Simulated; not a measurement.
**WS2: Se on a S site**

What does Se on a S site do to the electrons of WS2 (P3m1 host)? The defect is relaxed in a supercell and its densities are compared with the perfect crystal's.

Method: DFT PBE, scalar-relativistic, plane waves, PAW.

## Step 1: The starting structure

The structure is trigonal, space group P3m1 (No. 156). The conventional cell has a = 3.183 Å, b = 3.183 Å, c = 28.532 Å, α = 90.00°, β = 90.00°, γ = 120.00°. W (site symmetry 3m) has 6 S at 2.41 Å in its first shell of neighbours. Around S (site symmetry 3m) lie 3 W at 2.41 Å. Only part of the 9 independent sites is listed.

Structure file:

```
CELL_PARAMETERS angstrom
-3.18295 -5.51304 0.00000
3.18295 -5.51304 0.00000
-1.59148 -2.75652 28.53222
ATOMIC_POSITIONS crystal
W 0.83702 0.66667 0.65929
W 0.33702 0.66667 0.65929
W 0.83702 0.16667 0.65929
W 0.33702 0.16667 0.65929
W 0.89057 0.33333 0.88553
W 0.39057 0.33333 0.88553
W 0.89057 0.83333 0.88553
W 0.39057 0.83333 0.88553
W 0.61615 0.33333 0.43436
W 0.11615 0.33333 0.43436
W 0.61615 0.83333 0.43436
W 0.11615 0.83333 0.43436
S 0.69657 0.66667 0.94019
S 0.19657 0.66667 0.94019
S 0.69657 0.16667 0.94019
S 0.19657 0.16667 0.94019
S 0.92215 0.66667 0.48903
S 0.42215 0.66667 0.48903
S 0.92215 0.16667 0.48903
S 0.42215 0.16667 0.48903
S 0.97636 0.33333 0.71395
S 0.47636 0.33333 0.71395
S 0.97636 0.83333 0.71395
S 0.47636 0.83333 0.71395
S 0.75124 0.66667 0.83085
S 0.25124 0.66667 0.83085
S 0.75124 0.16667 0.83085
S 0.25124 0.16667 0.83085
S 0.97681 0.66667 0.37971
S 0.47681 0.66667 0.37971
S 0.97681 0.16667 0.37971
S 0.47681 0.16667 0.37971
S 0.53102 0.33333 0.60462
S 0.03102 0.33333 0.60462
S 0.53102 0.83333 0.60462
S 0.03102 0.83333 0.60462
```

The runs take a perfect supercell of 36 atoms; the defect goes to fractional position (0.697, 0.667, 0.940).

## Step 2: The perfect supercell

input.yaml

```yaml
crystal:
  lattice:
    - [-3.182954, -5.513038, 0.0]
    - [3.182954, -5.513038, 0.0]
    - [-1.591477, -2.756519, 28.532218]
  atoms:
    - { symbol: W, position: [0.837023, 0.666667, 0.659287] }
    - { symbol: W, position: [0.337023, 0.666667, 0.659287] }
    - { symbol: W, position: [0.837023, 0.166667, 0.659287] }
    - { symbol: W, position: [0.337023, 0.166667, 0.659287] }
    - { symbol: W, position: [0.890566, 0.333334, 0.885534] }
    - { symbol: W, position: [0.390566, 0.333334, 0.885534] }
    - { symbol: W, position: [0.890566, 0.833334, 0.885534] }
    - { symbol: W, position: [0.390566, 0.833334, 0.885534] }
    - { symbol: W, position: [0.616152, 0.333334, 0.434362] }
    - { symbol: W, position: [0.116152, 0.333334, 0.434362] }
    - { symbol: W, position: [0.616152, 0.833334, 0.434362] }
    - { symbol: W, position: [0.116152, 0.833334, 0.434362] }
    - { symbol: S, position: [0.696574, 0.666666, 0.940186] }
    - { symbol: S, position: [0.196574, 0.666666, 0.940186] }
    - { symbol: S, position: [0.696574, 0.166666, 0.940186] }
    - { symbol: S, position: [0.196574, 0.166666, 0.940186] }
    - { symbol: S, position: [0.922151, 0.666667, 0.489031] }
    - { symbol: S, position: [0.422151, 0.666667, 0.489031] }
    - { symbol: S, position: [0.922151, 0.166667, 0.489031] }
    - { symbol: S, position: [0.422151, 0.166667, 0.489031] }
    - { symbol: S, position: [0.976357, 0.333334, 0.713952] }
    - { symbol: S, position: [0.476357, 0.333334, 0.713952] }
    - { symbol: S, position: [0.976357, 0.833334, 0.713952] }
    - { symbol: S, position: [0.476357, 0.833334, 0.713952] }
    - { symbol: S, position: [0.751243, 0.666666, 0.830848] }
    - { symbol: S, position: [0.251243, 0.666666, 0.830848] }
    - { symbol: S, position: [0.751243, 0.166666, 0.830848] }
    - { symbol: S, position: [0.251243, 0.166666, 0.830848] }
    - { symbol: S, position: [0.976812, 0.666666, 0.37971] }
    - { symbol: S, position: [0.476812, 0.666666, 0.37971] }
    - { symbol: S, position: [0.976812, 0.166666, 0.37971] }
    - { symbol: S, position: [0.476812, 0.166666, 0.37971] }
    - { symbol: S, position: [0.531021, 0.333333, 0.604625] }
    - { symbol: S, position: [0.031021, 0.333333, 0.604625] }
    - { symbol: S, position: [0.531021, 0.833333, 0.604625] }
    - { symbol: S, position: [0.031021, 0.833333, 0.604625] }
basis:
  ecutwfc: 420
  fft_grid_basis: typed
kpoints:
  mp_grid: { grid: [2, 2, 2] }
hamiltonian:
  xc: pbe
  pseudopotentials: { kind: paw }
scf:
  occupations: { method: gaussian, width: 0.05 }
output:
  forces: true
  stress: false
  eigenvalues: true
  bader: false
  write_density: true
  volumetric_format: npy
```

On the command line:

```sh
$ dft run input.yaml --threads 4 --pin off --max-ram 10240MiB --backend cpu --events-out ev --progress --plain --runs-dir out
```

What it wrote, cut to the lines that bear on the results:

```text
Warning: RAYON_NUM_THREADS=4 ignored (pool sized by the plan → 4); use --threads N
[...]
Pseudopotentials: kind: paw
Pseudopotential: W, paw, valence charge 14, recommended cutoff 420 eV (normal), W.paw
Pseudopotential: S, paw, valence charge 6, recommended cutoff 420 eV (normal), S.paw
Functional definition: PBE
[...]
Crystal: 36 atoms, lattice volume = 1001.352 Å³
Basis set: ecut = 420 eV, 19635 PW (Γ), exchange–correlation on 90×90×384 points (8 copies of the dense FFT grid, shifted against one another)
Bands: 192, of which v1, the nominal top of the filled ones, is band 156 counted from 1 (155 counted from 0)
Symmetry: 8 space group operations
Space group: P3m1 (ITA 156), of the structure as read, at distance tolerance 1.0e-4 Å
[...]
SCF iter   9: F=-146297.727637 eV  HF=-146297.727637 eV  |F-HF|=8.59e-8  |Δ(HF+E_count)|=   1.66e-8  Δρ=1.38e-6  dr2=9.60e-8  ethr=3.21e-11  ⟨swp⟩=12.8  Hψ=5060  notcnv=0
[...]
SCF converged after 9 iterations
Free energy (F): -146297.727637 eV
[...]
E sigma→0 (E₀):  -146297.727637 eV
Fermi energy:    6.298866 eV
[...]
--- Forces (eV/Å), atoms counted from 1 ---
  atom   1  W     -0.00001839     0.00001062     0.00373990
  atom   2  W     -0.00001839     0.00001062     0.00373990
  atom   3  W     -0.00001839     0.00001062     0.00373990
  atom   4  W     -0.00001839     0.00001062     0.00373990
  atom   5  W     -0.00013730     0.00007927     0.00905785
  atom   6  W     -0.00013730     0.00007927     0.00905785
  atom   7  W     -0.00013730     0.00007927     0.00905785
  atom   8  W     -0.00013730     0.00007927     0.00905785
[...]
--- Band table (eV; the first three rows and the last of 6) ---
[...]
```

It took 9.9 s on 4 threads of Intel Xeon 6975P-C (Granite Rapids), shared host; peak memory 4 GiB.

(Continued in part 2 of 3.)
